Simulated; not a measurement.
# AgCl: response to a displaced atom

AgCl is deformed so: atom 2 (Cl) moved by (0.029, 0.029, 0.029) Å. What stress and forces result, by LAPW, PAW and all-electron datasets made for the crystal?

Method: DFT PBE, scalar-relativistic.

### 1 The system as given

The structure is cubic, space group Fm-3m (No. 225). Conventional cell: a = 5.546 Å, b = 5.546 Å, c = 5.546 Å, α = 90.00°, β = 90.00°, γ = 90.00°. Around Ag (site symmetry m-3m) lie 6 Cl at 2.77 Å. Around Cl (site symmetry m-3m) lie 6 Ag at 2.77 Å.

Structure file:

```cif
data_structure
_symmetry_space_group_name_H-M 'P 1'
_symmetry_Int_Tables_number 1
_cell_length_a 3.9218
_cell_length_b 3.9218
_cell_length_c 3.9218
_cell_angle_alpha 60.000
_cell_angle_beta 60.000
_cell_angle_gamma 60.000
_cell_volume 42.65
loop_
_atom_site_label
_atom_site_type_symbol
_atom_site_fract_x
_atom_site_fract_y
_atom_site_fract_z
_atom_site_occupancy
Ag1 Ag 0.50000 0.50000 0.50000 1
Cl1 Cl 0.00000 0.00000 0.00000 1
```

Atoms are numbered in the order of the input: Ag1, Cl2.

### 2 After the deformation

Space group Fm-3m before, R3m after.

### 3 All-electron LAPW

File input.yaml:

```yaml
crystal:
  lattice:
    - [0.0, 2.77315, 2.77315]
    - [2.77315, 0.0, 2.77315]
    - [2.77315, 2.77315, 0.0]
  atoms:
    - { symbol: Ag, position: [0.5, 0.5, 0.5] }
    - { symbol: Cl, position: [0.0052049114, 0.0052049114, 0.0052049114] }
kpoints:
  mp_grid: { grid: [8, 8, 8] }
scf:
  occupations: { method: fermi_dirac, width: 0.02 }
hamiltonian:
  xc: pbe
  pseudopotentials: { kind: all_electron, lapw: { basis_error: 0.0005 } }
output:
  forces: true
  stress: true
  eigenvalues: true
```

The program printed (excerpt; [...] marks lines left out):

```text
LAPW: plane waves up to 7.805 Å⁻¹, error target 5.0e-4 eV per atom; small_component_spin mean_spin; Cl in spheres of 1.231 Å, 15 of its electrons in bands, Dirac shells []; Ag in spheres of 1.513 Å, 19 of its electrons in bands, Dirac shells []
[...]
Pseudopotentials: kind: all_electron
Pseudopotential: Ag, LAPW, valence charge 19, Koelling and Harmon's equation, gaussian nucleus
Pseudopotential: Cl, LAPW, valence charge 15, Koelling and Harmon's equation, gaussian nucleus
Functional definition: PBE
[...]
Crystal: 2 atoms, lattice volume = 42.653 Å³
Basis set: ecut = 232.1219548162477 eV, 331 PW (Γ), exchange–correlation at level 2
Bands: 21, of which v1, the nominal top of the filled ones, is band 17 counted from 1 (16 counted from 0)
Symmetry: 6 space group operations
Space group: R3m (ITA 160), of the structure as read, at distance tolerance 3.5e-5 Å
k-points: 65 of 512 (time reversal used)
[...]
SCF iter   1: F=—  HF=-157215.358186 eV  |F-HF|=—  |Δ(HF+E_count)|=         —  Δρ=2.15e-2  dr2=3.98e-1  ethr=1.17e-3  ⟨swp⟩=2.1  Hψ=9058  notcnv=0
[...]
the basis was enlarged: its passes take 95.4 KiB over the memory plan, 1 of 1 planned eigensolver slots
[...]
SCF iter   7: F=-157215.173749 eV  HF=-157215.173749 eV  |F-HF|=5.50e-9  |Δ(HF+E_count)|=   6.17e-7  Δρ=2.49e-6  dr2=2.91e-9  ethr=7.90e-10  ⟨swp⟩=3.0  Hψ=4393  notcnv=0
[...]
SCF converged after 7 iterations
Free energy (F): -157215.173749 eV
[...]
E sigma→0 (E₀):  -157215.173749 eV
Fermi energy:    9.493640 eV
[...]
--- Forces (eV/Å), atoms counted from 1 ---
  atom   1  Ag     0.03297781     0.03297781     0.03297781
  atom   2  Cl    -0.03298307    -0.03298307    -0.03298307
[...]
--- Stress (GPa, compression-positive) ---
        1.653008      -0.013071      -0.013071
       -0.013071       1.653008      -0.013071
       -0.013071      -0.013071       1.653008
  P = ⅓ Tr σ = 1.6530 GPa (16.530 kbar)
--- Band table (eV; the first three rows and the last of 65) ---
  k-point 0: bands = ["-236.8849", "-175.8027", "-175.8027", "-175.8025", "-80.6920", "-44.2264", "-44.2263", "-44.2263", "-6.1338", "6.4940", "6.4940", "6.4975", "6.5788", "6.5788", "6.7706", "6.8036", "6.8036", "9.9269", "19.6853", "19.7073", "19.7073"]
[...]
```

Run time: 17 s. Hardware: 1 thread, shared host.

Result: pressure 1.65 GPa; gap on the k mesh 0.91 eV; largest force 0.057 eV/Å.

### 4 Frozen-core PAW

Changes to input.yaml since step 3:

```diff
@@ -14,3 +14,3 @@
   xc: pbe
-  pseudopotentials: { kind: all_electron, lapw: { basis_error: 0.0005 } }
+  pseudopotentials: { kind: paw }
 output:
@@ -19 +19,2 @@
   eigenvalues: true
+  efg: { contact_densities: true }
```

The program printed (excerpt; [...] marks lines left out):

```text
Ag: output.efg is read without spin–orbit coupling, which moves field gradients at and beside such atoms by some per cent and up to a factor of two; PAW files take it under magnetization.noncollinear and magnetization.spin_orbit
[...]
Pseudopotentials: kind: paw
Pseudopotential: Ag, paw, valence charge 19, recommended cutoff 420 eV (normal)
Pseudopotential: Cl, paw, valence charge 7, recommended cutoff 420 eV (normal)
[... 1 set-up line as earlier in the session ...]
[...]
Crystal: 2 atoms, lattice volume = 42.653 Å³
Basis set: ecut = 420 eV, 869 PW (Γ), exchange–correlation on 54×54×54 points (8 copies of the dense FFT grid, shifted against one another)
Bands: 17, of which v1, the nominal top of the filled ones, is band 13 counted from 1 (12 counted from 0)
[... 2 set-up lines as earlier in the session ...]
[...]
  atom   1  Ag     0.03293298     0.03293298     0.03293298
  atom   2  Cl    -0.03294251    -0.03294251    -0.03294251
[...]
--- Stress (GPa, compression-positive) ---
        1.653052      -0.013081      -0.013081
       -0.013081       1.653052      -0.013081
       -0.013081      -0.013081       1.653052
  P = ⅓ Tr σ = 1.6531 GPa (16.531 kbar)
--- PAW observables at the nuclei: V_zz in 10²¹ V/m², potentials from the cell's mean, atoms counted from 1 ---
  atom   1  Ag V_zz =    +0.059688   η = 0.0000   by run symmetry: allowed
            electrostatic potential = -7475.614946 V   contact ρ = 948343.654454 e/Å³
  atom   2  Cl V_zz =    -0.020698   η = 0.0000   by run symmetry: allowed
            electrostatic potential = -1777.725078 V   contact ρ = 24097.461179 e/Å³
--- Band table (eV; the first three rows and the last of 65) ---
  k-point 0: bands = ["-81.5962", "-45.1327", "-45.1326", "-45.1326", "-7.0446", "5.5844", "5.5844", "5.5879", "5.6692", "5.6692", "5.8609", "5.8940", "5.8940", "9.0155", "18.7748", "18.7969", "18.7969"]
[...]
```

Wall time 4.7 s (1 thread, shared host).

Result: pressure 1.65 GPa; gap on the k mesh 0.91 eV; largest force 0.057 eV/Å; Vzz Ag1 0.06 (η = 0.00), Cl2 -0.02 (η = 0.00) (10²¹ V/m²).

### 5 Datasets made for this crystal

Changes to input.yaml since step 4:

```diff
@@ -14,3 +14,3 @@
   xc: pbe
-  pseudopotentials: { kind: paw }
+  pseudopotentials: { kind: all_electron, datasets: crystal }
 output:
```

The program printed (excerpt; [...] marks lines left out):

```text
[...]
Ag: output.efg is read without spin–orbit coupling, which moves field gradients at and beside such atoms by some per cent and up to a factor of two; PAW files take it under magnetization.noncollinear and magnetization.spin_orbit
[...]
[... 1 set-up line as earlier in the session ...]
Pseudopotential: Ag, paw, valence charge 19, recommended cutoff 260 eV (normal), Koelling and Harmon's equation, gaussian nucleus
Pseudopotential: Cl, paw, valence charge 7, recommended cutoff 260 eV (normal), Koelling and Harmon's equation, gaussian nucleus
[... 1 set-up line as earlier in the session ...]
[...]
Crystal: 2 atoms, lattice volume = 42.653 Å³
Basis set: ecut = 260 eV, 411 PW (Γ), exchange–correlation on 48×48×48 points (8 copies of the dense FFT grid, shifted against one another)
Bands: 13, of which v1, the nominal top of the filled ones, is band 9 counted from 1 (8 counted from 0)
[... 1 set-up line as earlier in the session ...]
[...]
--- Forces (eV/Å), atoms counted from 1 ---
  atom   1  Ag     0.03300742     0.03300742     0.03300742
  atom   2  Cl    -0.03301968    -0.03301968    -0.03301968
[...]
--- Stress (GPa, compression-positive) ---
        1.656606      -0.013078      -0.013078
       -0.013078       1.656606      -0.013078
       -0.013078      -0.013078       1.656606
  P = ⅓ Tr σ = 1.6566 GPa (16.566 kbar)
  It holds what live shells' own plane waves past their cutoff add
--- PAW observables at the nuclei: V_zz in 10²¹ V/m², potentials from the cell's mean, atoms counted from 1 ---
  atom   1  Ag V_zz =    +0.059548   η = 0.0000   by run symmetry: allowed
            electrostatic potential = -7475.541819 V   contact ρ = 948346.249031 e/Å³
  atom   2  Cl V_zz =    -0.020491   η = 0.0000   by run symmetry: allowed
            electrostatic potential = -1777.689813 V   contact ρ = 24122.295885 e/Å³
--- Band table (eV; the first three rows and the last of 65) ---
  k-point 0: bands = ["-6.1338", "6.4940", "6.4940", "6.4975", "6.5788", "6.5788", "6.7706", "6.8036", "6.8036", "9.9269", "19.6853"]
[...]
```

Wall time 9.4 s (1 thread, shared host).

Result: pressure 1.66 GPa; gap on the k mesh 0.91 eV; largest force 0.057 eV/Å; Vzz Ag1 0.06 (η = 0.00), Cl2 -0.02 (η = 0.00) (10²¹ V/m²).

### 6 Stress and forces compared

Stress (GPa, compression positive):

| method | xx | yy | zz | yz | xz | xy |
| --- | --- | --- | --- | --- | --- | --- |
| LAPW | 1.65 | 1.65 | 1.65 | -0.01 | -0.01 | -0.01 |
| PAW | 1.65 | 1.65 | 1.65 | -0.01 | -0.01 | -0.01 |
| crystal datasets | 1.66 | 1.66 | 1.66 | -0.01 | -0.01 | -0.01 |

Forces (eV/Å):

| atom | LAPW x | LAPW y | LAPW z | PAW x | PAW y | PAW z | crystal datasets x | crystal datasets y | crystal datasets z |
| --- | --- | --- | --- | --- | --- | --- | --- | --- | --- |
| Ag1 | 0.033 | 0.033 | 0.033 | 0.033 | 0.033 | 0.033 | 0.033 | 0.033 | 0.033 |
| Cl2 | -0.033 | -0.033 | -0.033 | -0.033 | -0.033 | -0.033 | -0.033 | -0.033 | -0.033 |

| method | pressure (GPa) | gap on the k mesh (eV) | largest force (eV/Å) | Vzz Ag1 (10²¹ V/m²) | Vzz Cl2 (10²¹ V/m²) | SCF cycles, all passes | time |
| --- | --- | --- | --- | --- | --- | --- | --- |
| LAPW | 1.65 | 0.91 | 0.057 | – | – | 7 | 17 s |
| PAW | 1.65 | 0.91 | 0.057 | 0.06 | -0.02 | 6 | 4.7 s |
| crystal datasets | 1.66 | 0.91 | 0.057 | 0.06 | -0.02 | 8 | 9.4 s |

### 7 Outcome

| quantity | value |
| --- | --- |
| pressure | LAPW 1.65, PAW 1.65, crystal datasets 1.66 GPa |
| largest shear or deviatoric stress (LAPW) | 0.01 GPa |
| force on Cl2 along the move | -0.057 eV/Å |

The force on Cl2 points against the move, a stiffness of 1.14 eV/Å² with all periodic images moving together. No run of the undeformed cell stands beside it, so the pressure holds what the given cell had before the change. PAW: stress within 0.01 GPa of LAPW, forces within 1 meV/Å. Crystal datasets: stress within 0.01 GPa of LAPW, forces within 1 meV/Å.
